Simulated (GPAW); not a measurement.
# NaIrO3 (Cmcm) in GPAW: notebook

The runs below take NaIrO3 through single point, with PBE.

Program: GPAW 26.7.0. These are calculated values, not measurements. Logs are shortened: lines on timing, memory, paths and dates and some standing lists are left out, and cuts for length are marked. The log counts tension as positive stress, the text compression.

**1. Starting point**

Symmetry: Cmcm, No. 63, orthorhombic system. The conventional cell has a = 3.077 Å, b = 10.144 Å, c = 7.162 Å, α = 90.00°, β = 90.00°, γ = 90.00°. Ir (site symmetry 2/m) has 6 O at 1.94 to 1.98 Å as nearest neighbours. Na (site symmetry m2m) has 8 O at 2.34 to 2.59 Å as nearest neighbours. Around O (site symmetry m) lie 2 Ir at 1.98 Å. O (site symmetry m2m) has 2 Ir at 1.94 Å as nearest neighbours.

The cell is a database's computed one.

**2. Single point, PBE**

run.py

```python
from ase import Atoms
from ase.dft.bandgap import bandgap
from ase.io import write
from ase.units import GPa
from gpaw import GPAW, PW

atoms = Atoms(['Ir', 'Ir', 'Na', 'Na', 'O', 'O', 'O', 'O', 'O', 'O'],
              cell=[[1.53854133, -5.0720576313, 0.0],
                    [1.53854133, 5.0720576313, 0.0],
                    [0.0, 0.0, 7.1617379317]],
              scaled_positions=[[0.5, 0.5, 0.5],
                                [0.5, 0.5, 0.0],
                                [0.75157579, 0.24842421, 0.25],
                                [0.24842421, 0.75157579, 0.75],
                                [0.11590847, 0.88409153, 0.44041875],
                                [0.88409153, 0.11590847, 0.55958125],
                                [0.11590847, 0.88409153, 0.05958125],
                                [0.88409153, 0.11590847, 0.94041875],
                                [0.42538819, 0.57461181, 0.25],
                                [0.57461181, 0.42538819, 0.75]],
              pbc=True)

calc = GPAW(mode=PW(800),
            xc='PBE',
            kpts={'size': (7, 7, 3), 'gamma': True},
            occupations={'name': 'fermi-dirac', 'width': 0.05},
            nbands=67,
            convergence={'density': 1e-05, 'energy': 1e-05},
            maxiter=150,
            txt='gpaw.txt')
atoms.calc = calc
energy = atoms.get_potential_energy()
forces = atoms.get_forces()
stress = atoms.get_stress()
calc.write('gs.gpw')
write('result.traj', atoms)
print(f'Energy: {energy:.6f} eV')
print('Forces (eV/A):')
print(forces.round(4))
print('Stress (GPa):', (stress / GPa).round(3))
print('Fermi level:', round(calc.get_fermi_level(), 4), 'eV')
print(f'Gap: {bandgap(calc)[0]:.4f} eV, direct: {bandgap(calc, direct=True)[0]:.4f} eV')
```

Potentials or basis: GPAW PAW data sets (gpaw-data 1.2.1), pw.

The run is started by

```bash
$ OMP_NUM_THREADS=1 python run.py
```

gpaw.txt:

```text
__  _  _
 | _ |_)|_||  |
 |__||  | ||/\| - 26.7.0

Input parameters:
  mode=PW(ecut=800.0),
  convergence={'density': 1e-05, 'energy': 1e-05},
  kpts=MonkhorstPack(size=(7, 7, 3), gamma=True),
  maxiter=150,
  nbands=67,
  occupations=Occupations(name='fermi-dirac', width=0.05),
  xc=XC(name='PBE')

Diagonalizing LCAO Hamiltonian
Converting LCAO to pw mode

           Na

       O O  O

         Ir
          O O
       O
        Na
         Ir

Atoms  # Å, Bohr magnetons
|   | symbol |        x |         y |        z |    initial magnetic moments |
|---|--------|----------|-----------|----------|-----------------------------|
| 0 |     Ir | 1.538541 |  0.000000 | 3.580869 | ( 0.0000,  0.0000,  0.0000) |
| 1 |     Ir | 1.538541 |  0.000000 | 0.000000 | ( 0.0000,  0.0000,  0.0000) |
| 2 |     Na | 1.538541 | -2.552014 | 1.790434 | ( 0.0000,  0.0000,  0.0000) |
| 3 |     Na | 1.538541 |  2.552014 | 5.371303 | ( 0.0000,  0.0000,  0.0000) |
| 4 |      O | 1.538541 |  3.896269 | 3.154164 | ( 0.0000,  0.0000,  0.0000) |
| 5 |      O | 1.538541 | -3.896269 | 4.007574 | ( 0.0000,  0.0000,  0.0000) |
| 6 |      O | 1.538541 |  3.896269 | 0.426705 | ( 0.0000,  0.0000,  0.0000) |
| 7 |      O | 1.538541 | -3.896269 | 6.735033 | ( 0.0000,  0.0000,  0.0000) |
| 8 |      O | 1.538541 |  0.756871 | 1.790434 | ( 0.0000,  0.0000,  0.0000) |
| 9 |      O | 1.538541 | -0.756871 | 5.371303 | ( 0.0000,  0.0000,  0.0000) |

Unit cell  # Å
| periodic |        x |         y |        z |  lengths |     angles |
|----------|----------|-----------|----------|----------|------------|
|      yes | 1.538541 | -5.072058 | 0.000000 | 5.300272 |  90.000000 |
|      yes | 1.538541 |  5.072058 | 0.000000 | 5.300272 |  90.000000 |
|      yes | 0.000000 |  0.000000 | 7.161738 | 7.161738 | 146.251045 |

Number of symmetries: 4
Symmetry operations  # r_c * U_cc + t_c -> r_c
|   | kind |            matrix            |
|---|------|------------------------------|
| 0 |  E   |  1, 0, 0,  0, 1, 0,  0, 0, 1 |
| 1 |  C2  |  0, 1, 0,  1, 0, 0,  0, 0,-1 |
| 2 |  σ   |  0,-1, 0, -1, 0, 0,  0, 0, 1 |
| 3 |  i   | -1, 0, 0,  0,-1, 0,  0, 0,-1 |

BZ-sampling:
  Number of BZ points: 147
  Number of IBZ points: 44

  Monkhorst-Pack size: [7, 7, 3]
  Monkhorst-Pack shift: [0, 0, 0]

K-points  # in reciprocal-cell coordinates
|     |                                coordinates |     weight |
|-----|--------------------------------------------|------------|
|   0 | (  0.00000000,   0.00000000,   0.00000000) | 0.00680272 |
|   1 | (  0.00000000,   0.00000000,   0.33333333) | 0.01360544 |
|   2 | (  0.14285714,  -0.14285714,  -0.33333333) | 0.01360544 |
|   3 | (  0.14285714,  -0.14285714,   0.00000000) | 0.01360544 |
|   4 | (  0.14285714,  -0.14285714,   0.33333333) | 0.01360544 |
|   5 | (  0.14285714,   0.00000000,  -0.33333333) | 0.02721088 |
|   6 | (  0.14285714,   0.00000000,   0.00000000) | 0.02721088 |
|   7 | (  0.14285714,   0.00000000,   0.33333333) | 0.02721088 |
|   8 | (  0.14285714,   0.14285714,   0.00000000) | 0.01360544 |
|   9 | (  0.14285714,   0.14285714,   0.33333333) | 0.02721088 |
| ... |                                            |            |
|  43 | (  0.42857143,   0.42857143,   0.33333333) | 0.02721088 |

Plane wave coefficients: 5767
Cutoff: 800.0 eV

Spin-components: 1 (collinear spins)
Bands:           67
Projectors:      52
Spin-degeneracy: 2
Datatype:        complex128

Parallelization:
  kpt:    1
  domain: 1
  band:   1

Density:
  Valence electrons: 80.0
  Components: 1
  Grid points: [35 35 48]
  Charge: 0.0  # |e|

Potential:
  Grid points: [35 35 48]

species:
  Ir:
    name:    Iridium
    Z:       77.0
    valence: 15
    core:    62
    charge:  0.0  # [|e|]
    compensation charges:
      type: gauss
      rc: 0.40  # [Å]
      lmax: 2
    cutoffs:
      filter: 2.40  # [Å]
      core: 2.36  # [Å]
    projectors
    | kind |    occ | energy [eV] | rcut [Å] |
    |------|--------|-------------|----------|
    |   6s |  2.000 |      -6.307 |    1.296 |
    |   5p |  6.000 |     -54.741 |    1.328 |
    |   6p |  0.000 |      -1.224 |    1.328 |
    |   5d |  7.000 |      -7.169 |    1.286 |
    |    s |        |      20.905 |    1.296 |
    |    d |        |      20.043 |    1.286 |

    Using partial waves for Ir as LCAO basis

  Na:
    name:    Sodium
    Z:       11.0
    valence: 7
    core:    4
    charge:  0.0  # [|e|]
    compensation charges:
      type: gauss
      rc: 0.37  # [Å]
      lmax: 2
    cutoffs:
      filter: 2.17  # [Å]
      core: 2.59  # [Å]
    projectors
    | kind |    occ | energy [eV] | rcut [Å] |
    |------|--------|-------------|----------|
    |   3s |  1.000 |      -2.744 |    1.201 |
    |   2p |  6.000 |     -28.672 |    1.217 |
    |   3p |  0.000 |      -0.743 |    1.217 |
    |    s |        |      24.468 |    1.201 |
    |    d |        |       0.000 |    1.238 |

    Using partial waves for Na as LCAO basis

  O:
    name:    Oxygen
    Z:       8.0
    valence: 6
    core:    2
    charge:  0.0  # [|e|]
    compensation charges:
      type: gauss
      rc: 0.21  # [Å]
      lmax: 2
    cutoffs:
      filter: 1.17  # [Å]
      core: 0.83  # [Å]
    projectors
    | kind |    occ | energy [eV] | rcut [Å] |
    |------|--------|-------------|----------|
    |   2s |  2.000 |     -23.961 |    0.688 |
    |   2p |  4.000 |      -9.029 |    0.598 |
    |    s |        |       3.251 |    0.688 |
    |    p |        |      18.182 |    0.598 |
    |    d |        |       0.000 |    0.619 |

    Using partial waves for O as LCAO basis

Reference energy: -990052.033473  # eV

eigensolver:
  PPCG
  Converge bands: occupied
  niter=2

density mixing:
  MSR1-Mixer
  Pratt-step length: 0.05
  Maximum mixing coefficient: 0.75
  Old densities: 10
  SVD Regularization: 0.005
  Good broyden scale: 1.0
  Trust region scale: 1.0
  Backstep threshold: 4.0
  History deletion threshold: 6.0
  Fourier metric: weight=20.0, sigma=0.015

occupation numbers:
  Fermi-Dirac:
    width: 0.0500  # eV

poisson solver:
  ecut: 6400.0  # eV

xc functional:
  name: PBE with 2 nearest neighbor stencil

convergence criteria:
[... 6 lines left out ...]
|iter     | |      energy | eigst |  dens |
|---------|-|-------------|-------|-------|
|iter:   1| |  -71.783992 | +0.23 |       |
|iter:   2| |  -68.524652 | -1.47 | -0.92 |
|iter:   3| |  -63.431134 | -0.86 | -1.00 |
|iter:   4| |  -63.335900 | -2.38 | -1.55 |
|iter:   5| |  -63.450484 | -2.50 | -1.70 |
|iter:   6| |  -63.425358 | -2.73 | -1.75 |
|iter:   7| |  -63.329252 | -3.34 | -1.81 |
|iter:   8| |  -63.331608 | -3.73 | -2.28 |
|iter:   9| |  -63.331319 | -4.58 | -2.83 |
|iter:  10| |  -63.331264c| -5.28 | -3.17 |
|iter:  11| |  -63.331318c| -5.83 | -3.54 |
|iter:  12| |  -63.331319c| -6.66 | -4.09 |
|iter:  13| |  -63.331322c| -7.53c| -4.65 |
|iter:  14| |  -63.331322c| -7.64c| -5.16c|

Converged in 14 steps
Energy contributions relative to reference atoms: (reference = -990052.033473)

Energy contributions:
  Kinetic:          60.237690
  Coulomb:         -61.542689
  Zero:              0.668121
  External:          0.000000
  Xc:              -62.668869
  Entropy:          -0.051148
  Spinorbit:         0.000000
  ----------------------------
  Free energy:     -63.356896
  Extrapolated:    -63.331322

dipole moment: (-0.000002, -0.000000, -26.256502)  # |e|*Ang

Fermi level: 5.674
Eigenvalues  # (at kpt = [0.000, 0.000, 0.000])
| band index |      eig [eV] | occ [0-2] |
|------------|---------------|-----------|
|          0 |       -45.113 |     2.000 |
|        ... |               |           |
|         31 |         2.739 |     2.000 |
|         32 |         3.208 |     2.000 |
|         33 |         3.550 |     2.000 |
|         34 |         3.598 |     2.000 |
|         35 |         3.754 |     2.000 |
|         36 |         3.865 |     2.000 |
[... 8 lines left out ...]
|         45 |        10.097 |     0.000 |
|         46 |        10.373 |     0.000 |
|        ... |               |           |
|         66 |        25.387 |     0.000 |

No gap
No difference between direct/indirect transitions

Forces  # eV/Ang
|       x |        y |        z |
|---------|----------|----------|
| 0.00000 |  0.00000 |  0.00000 |  # Ir   0
| 0.00000 |  0.00000 |  0.00000 |  # Ir   1
| 0.00000 |  0.02627 |  0.00000 |  # Na   2
| 0.00000 | -0.02627 | -0.00000 |  # Na   3
| 0.00000 |  0.06881 |  0.08307 |  # O    4
| 0.00000 | -0.06881 | -0.08307 |  # O    5
| 0.00000 |  0.06884 | -0.08307 |  # O    6
| 0.00000 | -0.06884 |  0.08307 |  # O    7
| 0.00000 | -0.10972 |  0.00010 |  # O    8
| 0.00000 |  0.10972 | -0.00010 |  # O    9

Stress tensor  # eV/Ang^3
|         x |         y |         z |
|-----------|-----------|-----------|
| -0.020441 |  0.000000 |  0.000000 |
|  0.000000 | -0.021411 | -0.000001 |
|  0.000000 | -0.000001 | -0.017335 |

# Writing to gs.gpw (mode='')
```

It took 10 min on 1 thread of Arm Neoverse V2, shared host; peak memory 0.59 GiB.

What came out:

```yaml
Free_energy: -63.3569 eV
Pressure: 3.2 GPa
Largest_force: 0.110 eV/Å
Band_gap_on_the_k_mesh: none (metal or under the smearing width)
```

Forces in eV/Å, atoms in the order of the input:
```
Ir   0.000  0.000  0.000
Ir   0.000  0.000  0.000
Na   0.000  0.026  0.000
Na   0.000 -0.026  0.000
O    0.000  0.069  0.083
O    0.000 -0.069 -0.083
O    0.000  0.069 -0.083
O    0.000 -0.069  0.083
O    0.000 -0.110  0.000
O    0.000  0.110  0.000
```

Levels at points of the mesh, in eV from the Fermi level:
```tsv
k point	band 37	band 38	band 39	band 40	band 41	band 42	band 43	band 44
(0.00, 0.00, 0.00)	-1.81	-1.25	-0.98	0.09	0.31	0.56	3.11	4.33
```

Caveat: the density grid can change from cell to cell, which puts small steps into energies and stress; the program warned that so skewed a cell can give wrong results. The run has no spin-orbit coupling, so splittings on Ir are missing.

**3. Single point, PBE (strain = 0.04)**

run.py

```python
from ase.dft.bandgap import bandgap
from ase.io import read, write
from ase.units import GPa
from gpaw import GPAW, PW

atoms = read('POSCAR')

calc = GPAW(mode=PW(800),
            xc='PBE',
            kpts={'size': (7, 7, 3), 'gamma': True},
            occupations={'name': 'fermi-dirac', 'width': 0.05},
            nbands=67,
            convergence={'density': 1e-05, 'energy': 1e-05},
            maxiter=150,
            txt='gpaw.txt')
atoms.calc = calc
energy = atoms.get_potential_energy()
forces = atoms.get_forces()
stress = atoms.get_stress()
calc.write('gs.gpw')
write('result.traj', atoms)
print(f'Energy: {energy:.6f} eV')
print('Forces (eV/A):')
print(forces.round(4))
print('Stress (GPa):', (stress / GPa).round(3))
print('Fermi level:', round(calc.get_fermi_level(), 4), 'eV')
print(f'Gap: {bandgap(calc)[0]:.4f} eV, direct: {bandgap(calc, direct=True)[0]:.4f} eV')
```

POSCAR

```
NaIrO3
1.0
    1.5385413300     -5.0720576313      0.0000000000
    1.5385413300      5.0720576313      0.0000000000
    0.0000000000      0.0000000000      7.4482074490
Ir Na O
2 2 6
Direct
    0.5000000000      0.5000000000      0.5000000000
    0.5000000000      0.5000000000      0.0000000000
    0.7515757900      0.2484242100      0.2500000000
    0.2484242100      0.7515757900      0.7500000000
    0.1159084700      0.8840915300      0.4404187500
    0.8840915300      0.1159084700      0.5595812500
    0.1159084700      0.8840915300      0.0595812500
    0.8840915300      0.1159084700      0.9404187500
    0.4253881900      0.5746118100      0.2500000000
    0.5746118100      0.4253881900      0.7500000000
```

Potentials or basis: GPAW PAW data sets (gpaw-data 1.2.1), pw.

The run is started by

```bash
$ OMP_NUM_THREADS=1 python run.py
```

Wall time 10 min (1 thread of Arm Neoverse V2, shared host); peak memory 0.62 GiB.

The run converged. Its results:

```yaml
Free_energy: -63.2448 eV
Pressure: -3.4 GPa
Largest_force: 0.552 eV/Å
Band_gap_on_the_k_mesh: none (metal or under the smearing width)
```

Forces in eV/Å, atoms in the order of the input:
```
Ir   0.000  0.000  0.000
Ir   0.000  0.000  0.000
Na   0.000  0.028  0.000
Na   0.000 -0.028  0.000
O    0.000  0.260  0.194
O    0.000 -0.260 -0.194
O    0.000  0.260 -0.193
O    0.000 -0.260  0.193
O    0.000 -0.552  0.000
O    0.000  0.552  0.000
```

Stress tensor (GPa, compression positive):
```
  0.41   0.00   0.00
  0.00  -0.21   0.00
  0.00   0.00 -10.26
```

Levels at points of the mesh, in eV from the Fermi level:
| k point | band 36 | band 37 | band 38 | band 39 | band 40 | band 41 | band 42 | band 43 | band 44 | band 45 |
| --- | --- | --- | --- | --- | --- | --- | --- | --- | --- | --- |
| (0.00, 0.00, 0.00) | -1.80 | -1.78 | -1.19 | -0.91 | 0.14 | 0.32 | 0.45 | 2.60 | 4.15 | 4.36 |

Caveat: the density grid can change from cell to cell, which puts small steps into energies and stress; the program warned that so skewed a cell can give wrong results.
